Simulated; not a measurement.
# HgTe (Cmcm): point defect (interstitial) in a supercell in Python

Wanted for HgTe (Cmcm): a point defect (interstitial) in a supercell.

All numbers are computed with an electronic-structure code, driven from Python. Level of theory: DFT PBEsol, plane waves, PAW.

### 1 Starting point

Symmetry: Cmcm, No. 63, orthorhombic system. The conventional cell has a = 5.985 Å, b = 6.934 Å, c = 5.798 Å, α = 90.00°, β = 90.00°, γ = 90.00°. Around Hg (site symmetry m2m) lie 5 Te at 3.02 to 3.06 Å. Te (site symmetry m2m) has 5 Hg at 3.02 to 3.06 Å as nearest neighbours.

The script holds or builds the structure itself.

### 2 The code

The input, run_defect.py:

```python
import warnings

import dft as az
import numpy as np

warnings.simplefilter('ignore', az.DeckWarning)

vectors = np.array([
    [2.992518, -3.466929, 0.0],
    [2.992518, 3.466929, 0.0],
    [0.0, 0.0, 5.798157],
])
cell = (
    az.Lattice.of(vectors)
    .atom('Hg', (0.34305, 0.65695, 0.75))
    .atom('Hg', (0.65695, 0.34305, 0.25))
    .atom('Te', (0.784809, 0.215191, 0.75))
    .atom('Te', (0.215191, 0.784809, 0.25))
)
host = cell.supercell(2, 2, 1)
defective = host.interstitial('Te', at=(0.25, 0.25, 0.0))

def prepare(structure):
    return (
        structure.calculation()
        .functional('PBEsol')
        .basis(16 * az.Ha)
        .kpoints(mesh=(1, 1, 2))
        .occupations('gaussian', width=0.05)
        .band_table()
    )


perfect = prepare(host).run().report
job = prepare(defective).forces()
res = job.run()
summary = res.report

n_host, n_defect = len(perfect['lattice']['sites']), len(summary['lattice']['sites'])
print(f'perfect cell: {n_host} atoms, F = {perfect["free_energy_ev"]:.4f} eV')
print(f'defect cell:  {n_defect} atoms, F = {summary["free_energy_ev"]:.4f} eV')
print(f'difference {summary["free_energy_ev"] - perfect["free_energy_ev"]:.4f} eV (no chemical potentials)')

pull = np.linalg.norm(summary['forces_ev_ang'], axis=1)
for atom in np.argsort(-pull)[:5]:
    print(f'force on {res.lattice.sites[atom].symbol}{atom}: {pull[atom]:.3f} eV/A')
```

### 3 What the engine is handed

The package turns the script's settings into the engine's input (first run):

```yaml
crystal:
  lattice:
    - [2.992518, -3.466929, 0.0]
    - [2.992518, 3.466929, 0.0]
    - [0.0, 0.0, 5.798157]
  atoms:
    - { symbol: Hg, position: [0.34305, 0.65695, 0.75] }
    - { symbol: Hg, position: [0.65695, 0.34305, 0.25] }
    - { symbol: Te, position: [0.784809, 0.215191, 0.75] }
    - { symbol: Te, position: [0.215191, 0.784809, 0.25] }
  supercell: [2, 2, 1]
basis:
  ecutwfc: 435.382179935808
kpoints:
  mp_grid:
    grid: [1, 1, 2]
hamiltonian:
  xc: pbesol
scf:
  occupations:
    method: gaussian
    width: 0.05
output:
  eigenvalues: true
```

### 4 Launch

On the command line:

```bash
$ python run_defect.py
```

The log of the run:

```text
perfect cell: 16 atoms, F = -164557.0606 eV
defect cell:  17 atoms, F = -171452.7159 eV
difference -6895.6553 eV (no chemical potentials)
force on Hg1: 7.527 eV/A
force on Hg0: 7.527 eV/A
force on Te16: 5.152 eV/A
force on Te10: 3.965 eV/A
force on Te7: 3.965 eV/A
```

Wall time 22 s (1 thread of Arm Neoverse V1, shared host); peak memory 0.91 GiB.

### 5 Inputs of later runs

The engine's inputs for the other runs:

Run 2, against run 1:

```diff
@@ -11,0 +12,2 @@
+  defects:
+    - { interstitial: { symbol: Te, position: [0.125, 0.125, 0.0] } }
@@ -23,0 +26 @@
+  forces: true
```

### 6 What the script built

Run 2 starts from these 17 atoms:

```xyz
17
Lattice="5.985 -6.934 0.000 5.985 6.934 0.000 0.000 0.000 5.798" Properties=species:S:1:pos:R:3 pbc="T T T"
Hg    2.993    1.088    4.349
Hg    2.993   -1.088    1.450
Te    2.993   -1.975    4.349
Te    2.993    1.975    1.450
Hg    5.985    4.555    4.349
Hg    5.985    2.379    1.450
Te    5.985    1.492    4.349
Te    5.985    5.442    1.450
Hg    5.985   -2.379    4.349
Hg    5.985   -4.555    1.450
Te    5.985   -5.442    4.349
Te    5.985   -1.492    1.450
Hg    8.978    1.088    4.349
Hg    8.978   -1.088    1.450
Te    8.978   -1.975    4.349
Te    8.978    1.975    1.450
Te    1.496    0.000    0.000
```

### 7 The engine's runs

The 2 runs, in the order started:

```tsv
run	system	space group	energy (eV/atom)	SCF cycles	CPU time (s)
1	HgTe (16 atoms)	Cmcm	-10284.8163	7	9.2
2	Hg8Te9 (17 atoms)	C2	-10085.4539	9	12
```

Energies are free energies F = E - TS of the smeared occupations. Totals carry meaning only in balanced differences at one level of theory.

### 8 Summary of results

| quantity | value |
| --- | --- |
| runs compared | 2 |
| force on Hg1 (as printed) | 7.527 eV/A |
| force on Hg0 (as printed) | 7.527 eV/A |
| force on Te16 (as printed) | 5.152 eV/A |
| force on Te10 (as printed) | 3.965 eV/A |
| force on Te7 (as printed) | 3.965 eV/A |

In words: A formation energy would need chemical potentials for the atoms added or removed, which the two totals don't give. The cell is small, so the defect feels its images. What to keep in mind:
- Extra carriers fill band states at a few k-points, so forces and energy hang on the mesh.
- For a metal this mesh is coarse.
- The atoms stand at ideal sites; relaxing them can change energy and levels by an eV or more.
- The difference holds no chemical potentials.
- Errors of mesh and smearing per atom add up over the supercell, so the energy can be off by tenths of an eV.
- Spin-orbit coupling, which matters for elements this heavy, is left out.
- This cell is a computed structure, which may not be the phase found in nature.
- The supercell is small, so the defect meets its images and the energies aren't those of an isolated defect; a partly filled defect level may also lower its energy by spin or distortion. For a charged cell the difference holds no correction, alignment or term for the electrons' reservoir.
